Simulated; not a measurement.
# Sn in [Kr] 4d10 5s2 5p2: an all-electron calculation

Aim: the levels, the sizes of the orbitals and the parts of the energy of neutral tin.

Program: a radial shooting solver on a logarithmic mesh, Libxc functionals. Level of theory: scalar-relativistic Kohn-Sham, revPBE, spin-unpolarised, spherical densities, finite nucleus. These are calculated values, not measurements, unless marked.

## Step 1: What is computed

```
element            : tin (Z = 50)
charge             : 0
electrons          : 50
configuration      : [Kr] 4d10 5s2 5p2
nuclear rms radius : 4.6519 fm
```

Outer shells as boxes (Hund's rule):

Sn
```
[Kr] core
4d [↑↓][↑↓][↑↓][↑↓][↑↓]
5s [↑↓]
5p [↑ ][↑ ][  ]
```

## Step 2: The run

The run's settings:

```text
Z 50
configuration [Kr] 4d10 5s2 5p2 6s0 4f0
relativity scalar-relativistic
functional pbe_r,pbe
spin unpolarised
nucleus finite rms 4.6519 fm
c 137.035999084
```

Launch:

```
$ python run_ks.py task.json out
```

All runs below come from this command, one after another.

What does the calculation give?

The runs gave:

```
                        quantity                value
                    total energy  -6177.27612 hartree
exchange-correlation share of it               2.67 %
                            −T/E               1.0440
          highest occupied level        5p, -3.640 eV
    most extended occupied level  5p, <r> = 3.26 bohr
 radius at density 0.001 e/bohr³            4.73 bohr
    maxima of the radial density                    4
         ionisation energy, NIST      7.344 (exp.) eV
```

What this shows: 5 principal shells are occupied and 4 maxima appear in the radial density; where shells overlap, one shows as a shoulder or not at all. Relativity lifts −T/E to 1.044. Minus the highest eigenvalue, 3.640 eV, is 50 % of the tabulated ionisation energy (7.344 eV); the potential of a semilocal functional falls off too fast, so its top eigenvalue is too shallow. Spin polarisation and multiplet splitting are left out. Spin-orbit splitting is averaged out at the scalar-relativistic level.

**Sources of the measured values.**

From NIST: ionisation energy of Sn 7.34392 eV.

The run behind this took 0.16 s on one thread of Arm Neoverse N1. The host was shared with other jobs, which can slow a run.
